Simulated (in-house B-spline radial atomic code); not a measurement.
**Bh¹⁶⁺: excited configurations**

How much energy does it take to promote electrons of Bh¹⁶⁺ to other shells? Each configuration is solved by itself and compared with the reference.

The numbers are computed with in-house B-spline radial atomic code version 1 (Dirac-Hartree-Fock, average of configuration, Fermi nucleus, basis-set limit), except any that are marked as measured or tabulated.

## 1. The atom as given

- element: bohrium (Z = 107)
- charge: +16
- electrons: 91
- configuration: [Rn] 5f5
- Hamiltonian: Dirac-Coulomb
- nucleus: Fermi, rms radius 5.973 fm

The outer shells:

[Rn] 5f5
```
[Rn] core
5f [↑ ][↑ ][↑ ][↑ ][↑ ][  ][  ]
```

The boxes draw the filling by Hund's rule, which heavy ions in jj coupling don't follow; these runs average over all states of the configuration.

Settings, as recorded:

```ini
Z = 107
electrons = 91.0
configuration = [Rn] 5f5
hamiltonian = dirac
method = hf
spin_polarised = False
nucleus = fermi
rms_radius = 5.973322202599964
mass_number = 270
atomic_mass = 270.133366
speed_of_light = 137.035999084
```

From the earlier run of the reference: total energy -41683.301595 hartree. Levels, eight at most:

```tsv
orbital	occupation	energy (eV)	<r> (bohr)
5p3/2	4	-735.08	0.5776
5d3/2	4	-578.81	0.6109
5d5/2	6	-553.59	0.6325
6s1/2	2	-410.12	0.9434
5f5/2	2.14286	-375.41	0.7045
5f7/2	2.85714	-369.98	0.7155
6p1/2	2	-365.86	0.9825
6p3/2	4	-317.61	1.111
```

## 2. [Rn] 5f4 7f1

The settings differ from step 1 so:

```diff
@@ -2,3 +2,3 @@
 electrons = 91.0
-configuration = [Rn] 5f5
+configuration = [Rn] 5f4 7f1
 hamiltonian = dirac
```

The program writes no log. Results of the run, from its result record (rounded, main fields):

```text
{
  "status": "converged",
  "scf [iteration, energy, orbital gradient]": [
    [1, -41613.549625, 3.33],
    [2, -41668.0340584, 0.749],
    [3, -41673.6893092, 0.267],
    [4, -41674.2529167, 0.0993],
    [5, -41674.3238769, 0.0256],
    [6, -41674.3305764, 0.00722],
    [7, -41674.3309162, 0.000316],
    [8, -41674.3309168, 2.21e-05],
    [9, -41674.3309168, 6.24e-07]
  ],
  "energy [hartree]": {"total": -41674.3309168, "kinetic": 56696.8059622, "nuclear": -111599.902272, "coulomb": 13828.4913727, "exact_exchange": -599.725979304},
  "breit [hartree]": {"gaunt": 74.14976, "retardation": -7.614078, "frequency_dependence": -2.079763},
  "qed [hartree]": {"self_energy": 68.27954, "uehling": -22.21738, "wichmann_kroll": 1.364004},
  "recoil [hartree]": 0.04336162,
  "total_with_corrections [hartree]": -41562.4054595,
  "orbitals [hartree, bohr; first row names the columns]": [
    ["name", "occ", "eps", "<r>"],
    ["1s1/2", 2.0, -6270.091, 0.010697],
    ["2s1/2", 2.0, -1265.5733, 0.043933],
    ["2p1/2", 2.0, -1227.6289, 0.034607],
    ["2p3/2", 4.0, -919.12981, 0.04708],
    ["3s1/2", 2.0, -348.78326, 0.11564],
    ["3p1/2", 2.0, -331.09134, 0.10752],
    ["3p3/2", 4.0, -256.69765, 0.12966],
    ["3d3/2", 4.0, -229.63798, 0.11096],
    ["3d5/2", 6.0, -216.29891, 0.11714],
    ["4s1/2", 2.0, -108.85771, 0.2483],
    ["4p1/2", 2.0, -100.40854, 0.24446],
    ["4p3/2", 4.0, -79.328588, 0.28439],
    ["4d3/2", 4.0, -66.208897, 0.27659],
    ["4d5/2", 6.0, -62.621824, 0.28764],
    ["5s1/2", 2.0, -37.493365, 0.49322],
    ["5p1/2", 2.0, -33.694796, 0.50287],
    ["5p3/2", 4.0, -27.6875, 0.57572],
    ["4f5/2", 6.0, -45.396179, 0.26803],
    ["4f7/2", 8.0, -44.373095, 0.2732],
    ["5d3/2", 4.0, -21.912682, 0.60787],
    ["5d5/2", 6.0, -20.975801, 0.62914],
    ["6s1/2", 2.0, -15.567837, 0.93425],
    ["6p1/2", 2.0, -13.917434, 0.97156],
    ["6p3/2", 4.0, -12.086389, 1.0958],
    ["5f5/2", 1.7143, -14.421016, 0.69625],
    ["5f7/2", 2.2857, -14.216541, 0.7068],
    ["7f5/2", 0.42857, -4.6501829, 2.4398],
    ["7f7/2", 0.57143, -4.6232033, 2.457]
  ],
  "sum_r [bohr^k]": {"-1": 1043.546, "1": 35.18234, "2": 28.30911},
  "energy_minus_base [hartree]": 8.97067848,
  "energy_minus_base_with_corrections [hartree]": 8.97948744
}
```

It took 1.2 s on 1 thread, shared host.

energy_minus_base is the energy less that of the reference run.

## 3. Run with [Xe] 4f14 5d10 5f5 6s2 6p5 7p1

The settings differ from step 2 so:

```diff
@@ -2,3 +2,3 @@
 electrons = 91.0
-configuration = [Rn] 5f4 7f1
+configuration = [Xe] 4f14 5d10 5f5 6s2 6p5 7p1
 hamiltonian = dirac
```

From the record:

```text
{
  "status": "converged",
  "scf [iteration, energy, orbital gradient]": [
    [1, -41615.8749731, 3.34],
    [2, -41670.1345592, 0.972],
    [3, -41677.3198361, 0.299],
    [4, -41677.9821285, 0.102],
    [5, -41678.0542421, 0.0337],
    [6, -41678.0629001, 0.00778],
    [7, -41678.063335, 0.000341],
    [8, -41678.0633353, 2.17e-05],
    [9, -41678.0633353, 3.63e-07]
  ],
  "energy [hartree]": {"total": -41678.0633353, "kinetic": 56697.5862295, "nuclear": -111642.157253, "coulomb": 13866.1858616, "exact_exchange": -599.678173368},
  "breit [hartree]": {"gaunt": 74.13185, "retardation": -7.611654, "frequency_dependence": -2.078602},
  "qed [hartree]": {"self_energy": 68.2741, "uehling": -22.21631, "wichmann_kroll": 1.363929},
  "recoil [hartree]": 0.04335994,
  "total_with_corrections [hartree]": -41566.1566574,
  "orbitals [hartree, bohr; first row names the columns]": [
    ["name", "occ", "eps", "<r>"],
    ["1s1/2", 2.0, -6269.6788, 0.010697],
    ["2s1/2", 2.0, -1265.1185, 0.043933],
    ["2p1/2", 2.0, -1227.1825, 0.034606],
    ["2p3/2", 4.0, -918.6707, 0.047079],
    ["3s1/2", 2.0, -348.29423, 0.11564],
    ["3p1/2", 2.0, -330.60391, 0.10752],
    ["3p3/2", 4.0, -256.20975, 0.12966],
    ["3d3/2", 4.0, -229.15407, 0.11096],
    ["3d5/2", 6.0, -215.8138, 0.11714],
    ["4s1/2", 2.0, -108.38722, 0.24833],
    ["4p1/2", 2.0, -99.937379, 0.2445],
    ["4p3/2", 4.0, -78.865657, 0.28447],
    ["4d3/2", 4.0, -65.74776, 0.27667],
    ["4d5/2", 6.0, -62.162638, 0.28774],
    ["5s1/2", 2.0, -37.077799, 0.494],
    ["5p1/2", 2.0, -33.286791, 0.50433],
    ["5p3/2", 4.0, -27.310121, 0.57818],
    ["4f5/2", 6.0, -44.936414, 0.26814],
    ["4f7/2", 8.0, -43.914262, 0.27332],
    ["5d3/2", 4.0, -21.56599, 0.60981],
    ["5d5/2", 6.0, -20.638503, 0.63144],
    ["5f5/2", 2.1429, -14.079733, 0.70167],
    ["5f7/2", 2.8571, -13.880156, 0.71255],
    ["6s1/2", 2.0, -15.254158, 0.93796],
    ["6p1/2", 1.6667, -13.667618, 0.97618],
    ["6p3/2", 3.3333, -11.874156, 1.1023],
    ["7p1/2", 0.33333, -7.4446651, 1.7122],
    ["7p3/2", 0.66667, -6.7871518, 1.8805]
  ],
  "sum_r [bohr^k]": {"-1": 1043.941, "1": 34.30888, "2": 24.79001},
  "energy_minus_base [hartree]": 5.23826002,
  "energy_minus_base_with_corrections [hartree]": 5.22828955
}
```

It took 1.2 s on 1 thread, shared host.

## 4. [Xe] 4f14 5d10 5f5 6s2 6p5 7d1

The settings differ from step 3 so:

```diff
@@ -2,3 +2,3 @@
 electrons = 91.0
-configuration = [Xe] 4f14 5d10 5f5 6s2 6p5 7p1
+configuration = [Xe] 4f14 5d10 5f5 6s2 6p5 7d1
 hamiltonian = dirac
```

From the record:

```text
{
  "status": "converged",
  "scf [iteration, energy, orbital gradient]": [
    [1, -41614.5777407, 3.34],
    [2, -41668.8594004, 0.945],
    [3, -41676.0877786, 0.283],
    [4, -41676.7534037, 0.099],
    [5, -41676.8266329, 0.0332],
    [6, -41676.8353049, 0.00796],
    [7, -41676.835763, 0.000285],
    [8, -41676.8357632, 2.31e-05],
    [9, -41676.8357632, 6.7e-07]
  ],
  "energy [hartree]": {"total": -41676.8357633, "kinetic": 56695.4241364, "nuclear": -111632.816833, "coulomb": 13860.1889331, "exact_exchange": -599.631999727},
  "breit [hartree]": {"gaunt": 74.12654, "retardation": -7.610954, "frequency_dependence": -2.078184},
  "qed [hartree]": {"self_energy": 68.27253, "uehling": -22.216, "wichmann_kroll": 1.363906},
  "recoil [hartree]": 0.04336081,
  "total_with_corrections [hartree]": -41564.9345641,
  "orbitals [hartree, bohr; first row names the columns]": [
    ["name", "occ", "eps", "<r>"],
    ["1s1/2", 2.0, -6269.7601, 0.010697],
    ["2s1/2", 2.0, -1265.1885, 0.043933],
    ["2p1/2", 2.0, -1227.2538, 0.034606],
    ["2p3/2", 4.0, -918.73987, 0.047079],
    ["3s1/2", 2.0, -348.36128, 0.11564],
    ["3p1/2", 2.0, -330.67058, 0.10752],
    ["3p3/2", 4.0, -256.27658, 0.12966],
    ["3d3/2", 4.0, -229.2217, 0.11096],
    ["3d5/2", 6.0, -215.88143, 0.11714],
    ["4s1/2", 2.0, -108.45364, 0.24833],
    ["4p1/2", 2.0, -100.00364, 0.24451],
    ["4p3/2", 4.0, -78.931643, 0.28447],
    ["4d3/2", 4.0, -65.815498, 0.27666],
    ["4d5/2", 6.0, -62.230362, 0.28773],
    ["5s1/2", 2.0, -37.142249, 0.494],
    ["5p1/2", 2.0, -33.351341, 0.50433],
    ["5p3/2", 4.0, -27.373673, 0.57815],
    ["4f5/2", 6.0, -45.003811, 0.26814],
    ["4f7/2", 8.0, -43.981688, 0.27332],
    ["5d3/2", 4.0, -21.631161, 0.60968],
    ["5d5/2", 6.0, -20.703611, 0.63129],
    ["5f5/2", 2.1429, -14.143339, 0.70147],
    ["5f7/2", 2.8571, -13.943742, 0.71233],
    ["6s1/2", 2.0, -15.310173, 0.93799],
    ["6p1/2", 1.6667, -13.723944, 0.97613],
    ["6p3/2", 3.3333, -11.928333, 1.1013],
    ["7d3/2", 0.4, -5.8448965, 2.0714],
    ["7d5/2", 0.6, -5.733612, 2.114]
  ],
  "sum_r [bohr^k]": {"-1": 1043.854, "1": 34.57542, "2": 25.97202},
  "energy_minus_base [hartree]": 6.46583205,
  "energy_minus_base_with_corrections [hartree]": 6.4503829
}
```

Run time: 1.2 s. Hardware: 1 thread, shared host.

## 5. Run with [Rn] 5f4 10s1

The settings differ from step 4 so:

```diff
@@ -2,3 +2,3 @@
 electrons = 91.0
-configuration = [Xe] 4f14 5d10 5f5 6s2 6p5 7d1
+configuration = [Rn] 5f4 10s1
 hamiltonian = dirac
```

From the record:

```text
{
  "status": "converged",
  "scf [iteration, energy, orbital gradient]": [
    [1, -41611.3889145, 3.33],
    [2, -41665.8741354, 0.777],
    [3, -41671.7614232, 0.266],
    [4, -41672.3438615, 0.1],
    [5, -41672.4154171, 0.0261],
    [6, -41672.4225303, 0.00753],
    [7, -41672.4229104, 0.000312],
    [8, -41672.4229111, 2.13e-05],
    [9, -41672.4229111, 4.66e-07]
  ],
  "energy [hartree]": {"total": -41672.4229111, "kinetic": 56695.6109487, "nuclear": -111576.848372, "coulomb": 13808.4900866, "exact_exchange": -599.675574321},
  "breit [hartree]": {"gaunt": 74.15174, "retardation": -7.614283, "frequency_dependence": -2.079787},
  "qed [hartree]": {"self_energy": 68.28191, "uehling": -22.21816, "wichmann_kroll": 1.364049},
  "recoil [hartree]": 0.04335902,
  "total_with_corrections [hartree]": -41560.4940761,
  "orbitals [hartree, bohr; first row names the columns]": [
    ["name", "occ", "eps", "<r>"],
    ["1s1/2", 2.0, -6270.3137, 0.010697],
    ["2s1/2", 2.0, -1265.8022, 0.043934],
    ["2p1/2", 2.0, -1227.856, 0.034607],
    ["2p3/2", 4.0, -919.35864, 0.04708],
    ["3s1/2", 2.0, -349.01574, 0.11564],
    ["3p1/2", 2.0, -331.32308, 0.10752],
    ["3p3/2", 4.0, -256.92915, 0.12966],
    ["3d3/2", 4.0, -229.86932, 0.11096],
    ["3d5/2", 6.0, -216.53031, 0.11714],
    ["4s1/2", 2.0, -109.08595, 0.24829],
    ["4p1/2", 2.0, -100.63618, 0.24445],
    ["4p3/2", 4.0, -79.554673, 0.28438],
    ["4d3/2", 4.0, -66.434956, 0.27657],
    ["4d5/2", 6.0, -62.847501, 0.28763],
    ["5s1/2", 2.0, -37.712499, 0.49313],
    ["5p1/2", 2.0, -33.912407, 0.50279],
    ["5p3/2", 4.0, -27.902517, 0.5756],
    ["4f5/2", 6.0, -45.622358, 0.26801],
    ["4f7/2", 8.0, -44.599079, 0.27318],
    ["5d3/2", 4.0, -22.125926, 0.60768],
    ["5d5/2", 6.0, -21.188357, 0.62892],
    ["6s1/2", 2.0, -15.770214, 0.93329],
    ["6p1/2", 2.0, -14.116204, 0.97053],
    ["6p3/2", 4.0, -12.27925, 1.0944],
    ["5f5/2", 1.7143, -14.630221, 0.6961],
    ["5f7/2", 2.2857, -14.425361, 0.70663],
    ["10s1/2", 1.0, -2.7259692, 4.706]
  ],
  "sum_r [bohr^k]": {"-1": 1043.331, "1": 37.42497, "2": 46.139},
  "energy_minus_base [hartree]": 10.8786842,
  "energy_minus_base_with_corrections [hartree]": 10.8908708
}
```

It took 1.2 s on 1 thread, shared host.

## 6. [Xe] 4f14 5d9 5f5 6s2 6p6 6f1

The settings differ from step 5 so:

```diff
@@ -2,3 +2,3 @@
 electrons = 91.0
-configuration = [Rn] 5f4 10s1
+configuration = [Xe] 4f14 5d9 5f5 6s2 6p6 6f1
 hamiltonian = dirac
```

From the record:

```text
{
  "status": "converged",
  "scf [iteration, energy, orbital gradient]": [
    [1, -41607.1662815, 3.33],
    [2, -41662.1172837, 0.823],
    [3, -41669.0017985, 0.269],
    [4, -41669.6558644, 0.0986],
    [5, -41669.7324996, 0.0285],
    [6, -41669.7405084, 0.00773],
    [7, -41669.7408917, 0.000295],
    [8, -41669.7408921, 2.4e-05],
    [9, -41669.7408921, 6.4e-07]
  ],
  "energy [hartree]": {"total": -41669.7408921, "kinetic": 56691.2494735, "nuclear": -111601.828477, "coulomb": 13839.1583426, "exact_exchange": -598.320231026},
  "breit [hartree]": {"gaunt": 74.12499, "retardation": -7.610332, "frequency_dependence": -2.07951},
  "qed [hartree]": {"self_energy": 68.27915, "uehling": -22.21774, "wichmann_kroll": 1.364026},
  "recoil [hartree]": 0.04336702,
  "total_with_corrections [hartree]": -41557.8369373,
  "orbitals [hartree, bohr; first row names the columns]": [
    ["name", "occ", "eps", "<r>"],
    ["1s1/2", 2.0, -6270.0765, 0.010697],
    ["2s1/2", 2.0, -1265.53, 0.043932],
    ["2p1/2", 2.0, -1227.595, 0.034606],
    ["2p3/2", 4.0, -919.08038, 0.047078],
    ["3s1/2", 2.0, -348.66536, 0.11564],
    ["3p1/2", 2.0, -330.97969, 0.10751],
    ["3p3/2", 4.0, -256.57637, 0.12965],
    ["3d3/2", 4.0, -229.52585, 0.11096],
    ["3d5/2", 6.0, -216.18289, 0.11714],
    ["4s1/2", 2.0, -108.72182, 0.2483],
    ["4p1/2", 2.0, -100.27142, 0.24447],
    ["4p3/2", 4.0, -79.193906, 0.28439],
    ["4d3/2", 4.0, -66.068404, 0.27689],
    ["4d5/2", 6.0, -62.481236, 0.28798],
    ["5s1/2", 2.0, -37.314602, 0.49291],
    ["5p1/2", 2.0, -33.501975, 0.5025],
    ["5p3/2", 4.0, -27.483448, 0.57542],
    ["4f5/2", 6.0, -45.265843, 0.26797],
    ["4f7/2", 8.0, -44.242797, 0.27315],
    ["5d3/2", 3.6, -21.770529, 0.60714],
    ["5d5/2", 5.4, -20.833817, 0.62829],
    ["5f5/2", 2.1429, -14.224712, 0.69534],
    ["5f7/2", 2.8571, -14.019143, 0.70584],
    ["6s1/2", 2.0, -15.383057, 0.93493],
    ["6p1/2", 2.0, -13.736049, 0.97272],
    ["6p3/2", 4.0, -11.912338, 1.0983],
    ["6f5/2", 0.42857, -7.0807134, 1.5028],
    ["6f7/2", 0.57143, -7.0344686, 1.5164]
  ],
  "sum_r [bohr^k]": {"-1": 1043.564, "1": 34.32668, "2": 24.28551},
  "energy_minus_base [hartree]": 13.5607032,
  "energy_minus_base_with_corrections [hartree]": 13.5480096
}
```

Wall time 1.2 s (1 thread, shared host).

## 7. The excitation energies

| net move | configuration | energy above the reference (eV) | with Breit, QED, recoil (eV) | largest <r> (bohr) |
| --- | --- | --- | --- | --- |
| 6p → 7p | [Xe] 4f14 5d10 5f5 6s2 6p5 7p1 | 142.54 | 142.27 | 1.88 |
| 6p → 7d | [Xe] 4f14 5d10 5f5 6s2 6p5 7d1 | 175.94 | 175.52 | 2.11 |
| 5f → 7f | [Rn] 5f4 7f1 | 244.10 | 244.34 | 2.46 |
| 5f → 10s | [Rn] 5f4 10s1 | 296.02 | 296.36 | 4.71 |
| 5d → 6f | [Xe] 4f14 5d9 5f5 6s2 6p6 6f1 | 369.01 | 368.66 | 1.52 |

Quantum defects of the promoted electron, δ = n − ζ/√(−2ε) with ζ = 17 and ε its orbital energy in hartree:

| promotion | δ |
| --- | --- |
| 6p → 7p | 2.459 |
| 6p → 7d | 1.999 |
| 5f → 7f | 1.416 |
| 5f → 10s | 2.719 |

At the bottom stands 6p → 7p (142.54 eV), at the top 5d → 6f (369.01 eV). 1 of them lies more than 2 % above the ionisation threshold that Koopmans' theorem gives (317.61 eV), where such states can decay by emitting an electron. Two partly filled shells share a symmetry and can mix in the average, which may lower the energy, for: 6p → 7p; 5f → 7f; 5d → 6f. These are averages over configurations, without correlation, not spectroscopic levels.
